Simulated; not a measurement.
# ZnO: F on a O site, part 3 of 4

Aim: put F on a O site into a supercell of ZnO (P6_3mc host), relax it, and see where its spin, its levels and any extra charge sit.

DFT PBE, scalar-relativistic, plane waves, PAW. Earlier steps stand in the parts before.

### Step 5. Energy-resolved densities of the defect cell

The input, input.yaml:

```yaml
crystal:
  lattice:
    - [-4.873962, 2.813983, 5.205709]
    - [4.873962, -2.813983, 5.205709]
    - [4.873962, 8.44195, -5.205709]
  atoms:
    - { symbol: Zn, position: [0.4370696822, 0.2404741462, 0.1666954219] }
    - { symbol: Zn, position: [0.916907089, 0.7513376477, 0.1667272743] }
    - { symbol: Zn, position: [0.7505966031, 0.0841076803, 0.3358867815] }
    - { symbol: Zn, position: [0.2559416902, 0.6042847355, 0.3497102212] }
    - { symbol: Zn, position: [0.0820479453, 0.9173887026, 0.5011102386] }
    - { symbol: Zn, position: [0.585532885, 0.4176735943, 0.5026493121] }
    - { symbol: Zn, position: [0.4159902252, 0.7493507827, 0.6676313922] }
    - { symbol: Zn, position: [0.9150759105, 0.248457967, 0.6657936549] }
    - { symbol: Zn, position: [0.7476706647, 0.5829980367, 0.8323480747] }
    - { symbol: Zn, position: [0.2495870381, 0.0817386962, 0.8307783125] }
    - { symbol: Zn, position: [0.0729783413, 0.4212122899, -0.0161904328] }
    - { symbol: Zn, position: [0.581429116, 0.9149217011, -0.0024732838] }
    - { symbol: Zn, position: [-0.0190928798, 0.1486219853, 0.1666695407] }
    - { symbol: Zn, position: [0.5021912889, 0.6697725227, 0.1666918553] }
    - { symbol: Zn, position: [0.3340907454, 0.0011039819, 0.3348834655] }
    - { symbol: Zn, position: [0.8328335602, 0.501981733, 0.3344256167] }
    - { symbol: Zn, position: [0.667723754, 0.8327615933, 0.5009444094] }
    - { symbol: Zn, position: [0.1666280437, 0.3311870004, 0.5017029449] }
    - { symbol: Zn, position: [-0.000327363, 0.6648763713, 0.6667931355] }
    - { symbol: Zn, position: [0.499586091, 0.1647862444, 0.6666335172] }
    - { symbol: Zn, position: [0.3334778015, 0.4985135858, 0.8324607588] }
    - { symbol: Zn, position: [0.8316074684, -0.0038267823, 0.8316771862] }
    - { symbol: Zn, position: [0.6651206988, 0.3343088696, -0.0009744418] }
    - { symbol: Zn, position: [0.1659040947, 0.8329072758, -0.001464099] }
    - { symbol: F, position: [0.1900756838, 0.3574719219, 0.1667424182] }
    - { symbol: O, position: [0.6919221802, 0.8611041683, 0.16670889] }
    - { symbol: O, position: [0.5232423794, 0.1917236646, 0.334805927] }
    - { symbol: O, position: [0.0220725068, 0.6902819362, 0.3320924153] }
    - { symbol: O, position: [0.8560870941, 0.0228699618, 0.5000596696] }
    - { symbol: O, position: [0.3566065069, 0.5205255705, 0.5002382754] }
    - { symbol: O, position: [0.1890851076, 0.85466646, 0.6657223619] }
    - { symbol: O, position: [0.6900734154, 0.355669994, 0.6677200995] }
    - { symbol: O, position: [0.5227442551, 0.6895070487, 0.8333649852] }
    - { symbol: O, position: [0.0230681355, 0.187014631, 0.8331912935] }
    - { symbol: O, position: [0.8567353742, 0.5248995822, 0.0013625334] }
    - { symbol: O, position: [0.3551409562, 0.0236028269, -0.0013900056] }
    - { symbol: O, position: [0.6062047838, 0.442315441, 0.1667236835] }
    - { symbol: O, position: [0.1100957728, 0.9417592952, 0.1667107995] }
    - { symbol: O, position: [0.9411949927, 0.2762718172, 0.3343523263] }
    - { symbol: O, position: [0.44071506, 0.7728650031, 0.3324068709] }
    - { symbol: O, position: [0.2731325214, 0.1051108416, 0.5000536861] }
    - { symbol: O, position: [0.7735062602, 0.6064777087, 0.5002440573] }
    - { symbol: O, position: [0.6055999198, 0.9381382865, 0.6660778654] }
    - { symbol: O, position: [0.1062354725, 0.4387662336, 0.6673227106] }
    - { symbol: O, position: [0.9397822875, 0.7717706653, 0.8333689066] }
    - { symbol: O, position: [0.4399770119, 0.2729464003, 0.8331889791] }
    - { symbol: O, position: [0.274966426, 0.6071202739, 0.000981633] }
    - { symbol: O, position: [0.7735133656, 0.1086319359, -0.000975419] }
magnetization:
  spin_polarized: true
basis:
  ecutwfc: 420
  fft_grid_basis: typed
kpoints:
  mp_grid: { grid: [2, 2, 2] }
hamiltonian:
  xc: pbe
  pseudopotentials: { kind: paw }
scf:
  occupations: { method: gaussian, width: 0.05 }
  n_extra_bands: 18
output:
  forces: true
  stress: false
  eigenvalues: true
  bader: false
  write_density: false
  volumetric_format: npy
  populations: true
  band_densities:
    - { e_range: [-0.25, 0.25] }
    - { e_range: [-1.2, 0.0] }
    - { e_range: [0.0, 1.2] }
  dos:
    e_range: [-30, 8]
    de: 0.02
    method: { smearing: { sigma: 0.03, scheme: gaussian } }
    projected: { site_lists: { F: [F], O: [O], Zn: [Zn] } }
checkpoint:
  read: start.run
  write: ck
  compress: false
  write_wavefunctions: false
  write_every: 100000
```

The run is started by

```bash
$ dft run input.yaml --threads 8 --pin off --max-ram 16384MiB --backend cpu --events-out ev --progress --plain --runs-dir out
```

What it wrote, shortened:

```text
Warning: checkpoint.read: spin seed differs: saved 82e292e9f3ea…, current 083a080d8c0e…; the loaded state replaces the seed-built initial guess (but the starting_ns of a DFT+U solve that opens without the state's occupation matrices), so the run may converge into the producing seed's [...]
Warning: RAYON_NUM_THREADS=8 ignored (pool sized by the plan → 8); use --threads N
scf.n_extra_bands = 18 over 217 filled bands (N_el = 433.0): the run solves 235 bands
[...]
Pseudopotentials: kind: paw
Pseudopotential: Zn, paw, valence charge 12, recommended cutoff 420 eV (normal), Zn.paw
[...]
    40      O      7.2588    -0.0000
    41      O      7.2589    -0.0000
    42      O      7.2584    -0.0000
    43      O      7.2584    -0.0000
    44      O      7.2588    -0.0000
    45      O      7.2589    -0.0000
    46      O      7.2575    -0.0000
    47      O      7.2574    -0.0000
  spilling = 0.009414 (of n_electrons = 433.000000)
--- Band densities, each state counted as filled ---
  window                                       electrons  max residual (eV)  cut levels
  e_range: [-0.25, 0.25]             1.000000 + 1.000000             1.8e-6           0
  e_range: [-1.2, 0]                 0.250000 + 0.250000             2.0e-6           0
  e_range: [0, 1.2]                  2.875000 + 2.875000             1.8e-6           0
```

Wall time 82 s (8 threads of Intel Xeon Platinum 8375C at 2.90GHz (Ice Lake), shared host); peak memory 6.9 GiB.

A state near the Fermi level.

- The state is spread through the supercell, as for a shallow or band-like state: about 20 % lies on the atoms within 3.2 Å of the site, which are 15 % of all atoms.
- Its character is Zn 4s (55 %), O 2p (25 %) and O 2s (15 %).
- The perfect supercell's gap is 0.8 eV at this level.

(Part 3 of 4 ends here.)
